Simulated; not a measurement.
# F2H4N2Ti: single points with varied inputs, part 2 of 2

Gaussian basis; the settings change from run to run.

### Step 6. wB97/def2-SVPD

Options: atoms shaken by 0.08 Å, relativity set to none.

in.yaml reads:

```yaml
crystal:
  periodic: [false, false, false]
  atoms:
    - {symbol: N, position_ang: [-1.272012, 0.589550, -0.616326]}
    - {symbol: Ti, position_ang: [0.431745, -0.276395, -0.532488]}
    - {symbol: N, position_ang: [0.725009, -0.352255, 1.327792]}
    - {symbol: F, position_ang: [0.591679, -1.772404, -1.236976]}
    - {symbol: F, position_ang: [1.659522, 0.919602, -1.220157]}
    - {symbol: H, position_ang: [-1.773896, 0.946291, 0.080456]}
    - {symbol: H, position_ang: [-1.706874, 0.877042, -1.566194]}
    - {symbol: H, position_ang: [0.596119, -1.129703, 1.914125]}
    - {symbol: H, position_ang: [1.260684, 0.372723, 1.919557]}
basis:
  gaussian: {orbitals: def2-SVPD}
hamiltonian: {xc: {name: wB97}, pseudopotentials: {relativity: none}}
output: {forces: true}
```

On the command line:

```sh
$ dft run in.yaml --threads 4 --pin off --events-out ev --progress --plain --max-ram 10444MiB
```

Standard output (excerpt; [...] marks lines left out):

```text
Functional definition: wB97
  name "wB97"
  cite "Chai & Head-Gordon, J. Chem. Phys. 128, 084106 (2008) doi:10.1063/1.2834918"
  cite "Becke, J. Chem. Phys. 107, 8554 (1997) doi:10.1063/1.475007"
[...]
  # The coefficients of nought are those of the uniform gas.
[...]
      + integral(e_c_pw_opposite_spin*poly(b97_u_opposite, 1, cos1, cos2, cos3, cos4))
1352 factors; their error is unknown
539 factors; integrals over basis functions are off by at most 2.7e-5 eV
[...]
mean field -31589.73524786 eV, -1160.9013580672 hartree, gradient 4.4e-5 eV, S^2 0.000000; 0 other end points of the search recorded, 0 dependent functions left out
[...]
reference -31589.73522970 eV, -1160.9013573998 hartree; 29, 29 occupied and 123, 123 virtual orbitals, 1352 factors
Total energy: -31589.73522970 eV, -1160.9013573998 hartree
Atom 0 at    -1.272012     0.589550    -0.616326 Å, force     2.435576    -1.908041    -6.395542 eV/Å
Atom 1 at     0.431745    -0.276395    -0.532488 Å, force     0.259879     5.656385     2.357974 eV/Å
Atom 2 at     0.725009    -0.352255     1.327792 Å, force     1.468706     2.650780    -0.121938 eV/Å
Atom 3 at     0.591679    -1.772404    -1.236976 Å, force     0.059761    -3.528702    -1.734677 eV/Å
Atom 4 at     1.659522     0.919602    -1.220157 Å, force    -0.978217    -1.129527     0.470574 eV/Å
Atom 5 at    -1.773896     0.946291     0.080456 Å, force    -2.711185     1.897854     3.947624 eV/Å
Atom 6 at    -1.706874     0.877042    -1.566194 Å, force     1.014673    -0.739518     2.169917 eV/Å
Atom 7 at     0.596119    -1.129703     1.914125 Å, force    -0.360639    -1.595996     0.883176 eV/Å
Atom 8 at     1.260684     0.372723     1.919557 Å, force    -1.188555    -1.303235    -1.577108 eV/Å
Dipole moment:    -0.341595    -0.065168     0.421270 e Å
```

Wall time 4.4 s (4 threads of AMD EPYC 7B13, shared host); peak memory 0.38 GiB.

Largest force 7.105 eV/Å, dipole 2.62 D.

### Step 7. rPW86-PBE/cc-pVDZ

This run has D3(BJ) dispersion, the search for lower states set to full.

in.yaml reads:

```yaml
crystal:
  periodic: [false, false, false]
  atoms:
    - {symbol: N, position_ang: [-1.242704, 0.648852, -0.680145]}
    - {symbol: Ti, position_ang: [0.418568, -0.189400, -0.486227]}
    - {symbol: N, position_ang: [0.684950, -0.398471, 1.346460]}
    - {symbol: F, position_ang: [0.372437, -1.763966, -1.290364]}
    - {symbol: F, position_ang: [1.675464, 0.842656, -1.181267]}
    - {symbol: H, position_ang: [-1.858291, 0.927585, 0.068339]}
    - {symbol: H, position_ang: [-1.641756, 0.883620, -1.579242]}
    - {symbol: H, position_ang: [0.467565, -1.240560, 1.862314]}
    - {symbol: H, position_ang: [1.212267, 0.243385, 1.923033]}
basis:
  gaussian: {orbitals: cc-pVDZ}
hamiltonian: {xc: {name: rPW86-PBE}, dispersion: d3bj}
scf: {lower_state_search: full}
```

Same command.

Standard output (excerpt; [...] marks lines left out):

```text
Functional definition: rPW86-PBE
  name "rPW86-PBE"
  cite "Murray, Lee & Langreth, J. Chem. Theory Comput. 5, 2754 (2009) doi:10.1021/ct900365q"
  cite "Perdew, Burke & Ernzerhof, Phys. Rev. Lett. 77, 3865 (1996) doi:10.1103/PhysRevLett.77.3865"
  parent pbe
[...]
1365 factors; their error is unknown
[...]
mean field -31631.43390827 eV, -1162.4337555729 hartree, gradient 4.2e-5 eV, S^2 0.000000; 4 other end points of the search recorded, 0 dependent functions left out
reference -31631.43407624 eV, -1162.4337617456 hartree; 29, 29 occupied and 90, 90 virtual orbitals, 1365 factors
Total energy: -31631.59804862 eV, -1162.4397876196 hartree
```

Wall time 6 s (4 threads of AMD EPYC 7B13, shared host); peak memory 0.27 GiB.

### Step 8. wPBEh/cc-pVTZ

Options: charge -1, multiplicity 2, finite nuclei, relativity set to scalar.

Changes to in.yaml since step 7:

```diff
@@ -13,4 +13,6 @@
 basis:
-  gaussian: {orbitals: cc-pVDZ}
-hamiltonian: {xc: {name: rPW86-PBE}, dispersion: d3bj}
-scf: {lower_state_search: full}
+  gaussian: {orbitals: cc-pVTZ, nuclear_model: gaussian}
+total_charge: -1
+magnetization: {spin_polarized: true, initial_magnetization: 1}
+hamiltonian: {xc: {name: wPBEh}, pseudopotentials: {relativity: scalar}}
+output: {forces: true}
```

Same command.

Standard output (excerpt; [...] marks lines left out):

```text
Functional definition: wPBEh
  name "wPBEh"
  cite "Heyd, Scuseria & Ernzerhof, J. Chem. Phys. 118, 8207 (2003) doi:10.1063/1.1564060"
  cite "Krukau, Vydrov, Izmaylov & Scuseria, J. Chem. Phys. 125, 224106 (2006) doi:10.1063/1.2404663"
  cite "Heyd & Scuseria, J. Chem. Phys. 120, 7274 (2004) doi:10.1063/1.1668634"
  cite "Ernzerhof & Perdew, J. Chem. Phys. 109, 3313 (1998) doi:10.1063/1.476928"
  cite "Perdew, Burke & Ernzerhof, Phys. Rev. Lett. 77, 3865 (1996) doi:10.1103/PhysRevLett.77.3865"
  parent pbe
[...]
1477 factors; their error is unknown
114 factors; integrals over basis functions are off by at most 6.3e-7 eV
[...]
mean field -31697.31131439 eV, -1164.8547055947 hartree, gradient 3.2e-8 eV, S^2 0.752190; 10 other end points of the search recorded, 0 dependent functions left out
[...]
reference -31697.31139180 eV, -1164.8547084393 hartree; 30, 29 occupied and 214, 215 virtual orbitals, 1477 factors
Total energy: -31697.31139180 eV, -1164.8547084393 hartree
Relativity: scalar
Atom 0 at    -1.242704     0.648852    -0.680145 Å, force    -2.350119     1.176791    -0.088752 eV/Å
Atom 1 at     0.418568    -0.189400    -0.486227 Å, force    -0.603637     0.295244     0.453154 eV/Å
Atom 2 at     0.684950    -0.398471     1.346460 Å, force     0.348203    -0.252710     1.749667 eV/Å
Atom 3 at     0.372437    -1.763966    -1.290364 Å, force     0.316160    -2.807254    -1.466156 eV/Å
Atom 4 at     1.675464     0.842656    -1.181267 Å, force     2.466989     1.535122    -1.295735 eV/Å
Atom 5 at    -1.858291     0.927585     0.068339 Å, force    -0.106022     0.069250    -0.183742 eV/Å
Atom 6 at    -1.641756     0.883620    -1.579242 Å, force    -0.162263     0.070322     0.143159 eV/Å
Atom 7 at     0.467565    -1.240560     1.862314 Å, force     0.065338     0.013509     0.354868 eV/Å
Atom 8 at     1.212267     0.243385     1.923033 Å, force     0.025352    -0.100273     0.333538 eV/Å
Dipole moment:    -0.191873     0.086531     0.194811 e Å
```

Wall time 75 s (4 threads of AMD EPYC 7B13, shared host); peak memory 1.6 GiB.

Largest force 3.183 eV/Å, ⟨S²⟩ 0.752.

### Step 9. B3LYP/6-31G

Options: atoms shaken by 0.03 Å.

in.yaml reads:

```yaml
crystal:
  periodic: [false, false, false]
  atoms:
    - {symbol: N, position_ang: [-1.208791, 0.623049, -0.694342]}
    - {symbol: Ti, position_ang: [0.460310, -0.221988, -0.495025]}
    - {symbol: N, position_ang: [0.651153, -0.405686, 1.337834]}
    - {symbol: F, position_ang: [0.376545, -1.726627, -1.288915]}
    - {symbol: F, position_ang: [1.667864, 0.809925, -1.170357]}
    - {symbol: H, position_ang: [-1.834399, 0.962863, 0.010065]}
    - {symbol: H, position_ang: [-1.656166, 0.874950, -1.614357]}
    - {symbol: H, position_ang: [0.502334, -1.283947, 1.803011]}
    - {symbol: H, position_ang: [1.194868, 0.221646, 1.903279]}
basis:
  gaussian: {orbitals: 6-31G}
hamiltonian: {xc: {name: B3LYP}}
output: {forces: true}
```

Same command.

Standard output (excerpt; [...] marks lines left out):

```text
Functional definition: B3LYP
  name "B3LYP"
  cite "Stephens, Devlin, Chabalowski & Frisch, J. Phys. Chem. 98, 11623 (1994) doi:10.1021/j100096a001"
  cite "Becke, Phys. Rev. A 38, 3098 (1988) doi:10.1103/PhysRevA.38.3098"
  cite "Lee, Yang & Parr, Phys. Rev. B 37, 785 (1988) doi:10.1103/PhysRevB.37.785"
  cite "Vosko, Wilk & Nusair, Can. J. Phys. 58, 1200 (1980) doi:10.1139/p80-159"
[...]
947 factors; integrals over basis functions are off by at most 2.9e-4 eV
[...]
mean field -31597.13146718 eV, -1161.1731641139 hartree, gradient 1.4e-5 eV, S^2 0.000000; 0 other end points of the search recorded, 0 dependent functions left out
[...]
reference -31597.13179373 eV, -1161.1731761145 hartree; 29, 29 occupied and 44, 44 virtual orbitals, 947 factors
Total energy: -31597.13179373 eV, -1161.1731761145 hartree
Atom 0 at    -1.208791     0.623049    -0.694342 Å, force    -0.694777     0.458250    -1.821293 eV/Å
Atom 1 at     0.460310    -0.221988    -0.495025 Å, force    -2.115214     1.748331     1.838457 eV/Å
Atom 2 at     0.651153    -0.405686     1.337834 Å, force     0.423392    -0.226437    -0.152500 eV/Å
Atom 3 at     0.376545    -1.726627    -1.288915 Å, force     0.007790    -2.801094    -1.462849 eV/Å
Atom 4 at     1.667864     0.809925    -1.170357 Å, force     1.722629     1.277999    -0.919433 eV/Å
Atom 5 at    -1.834399     0.962863     0.010065 Å, force    -0.141535     0.042193     0.860747 eV/Å
Atom 6 at    -1.656166     0.874950    -1.614357 Å, force     0.875799    -0.500451     0.865534 eV/Å
Atom 7 at     0.502334    -1.283947     1.803011 Å, force    -0.260632    -0.460183     0.383073 eV/Å
Atom 8 at     1.194868     0.221646     1.903279 Å, force     0.182548     0.461392     0.408264 eV/Å
Dipole moment:    -0.224343     0.080867     0.492879 e Å
```

Wall time 1.4 s (4 threads of AMD EPYC 7B13, shared host).

Largest force 3.303 eV/Å, dipole 2.63 D.

### Step 10. All runs side by side

| level | charge | multiplicity | geometry | functions | energy (eV) | time |
| --- | --- | --- | --- | --- | --- | --- |
| HF/x2c-TZVPPall | 0 | 1 | scaled | 244 | -31498.521 | 2.8 s |
| wB97X-V/pcseg-2 | 0 | 1 | relaxed | 232 | -31597.935 | 31 s |
| PBE-QIDH/def2-mTZVPP | 0 | 1 | relaxed | 149 | -31583.005 | 7 s |
| wB97M-V/6-31G | 0 | 1 | relaxed | 73 | -31592.427 | 4.9 s |
| wB97/def2-SVPD | 0 | 1 | shaken | 152 | -31589.735 | 4.4 s |
| rPW86-PBE/cc-pVDZ | 0 | 1 | relaxed | 119 | -31631.598 | 6 s |
| wPBEh/cc-pVTZ | -1 | 2 | relaxed | 244 | -31697.311 | 75 s |
| B3LYP/6-31G | 0 | 1 | shaken | 73 | -31597.132 | 1.4 s |

### Step 11. Outcome

The summary covers parts 1 to 2.

| quantity | value |
| --- | --- |
| runs | 8 |
| quickest | B3LYP/6-31G, 1.4 s |
| slowest | wPBEh/cc-pVTZ, 75 s |
| spread of total energies, same state and geometry | 48.6 eV |
| dipole, same state and geometry | 2.93 to 3.22 D |

In words: Run time spans a factor of 54, from B3LYP/6-31G to wPBEh/cc-pVTZ. The jobs differ in tasks and options as well as level. At the PBE0-D4/def2-TZVP geometry and in the same state, runs without warnings or point charges leave forces up to 0.96 eV/Å (wB97M-V/6-31G), against 7.1 eV/Å where the atoms were moved. At that geometry and state the dipole changes by 10 % between the lowest and highest value.
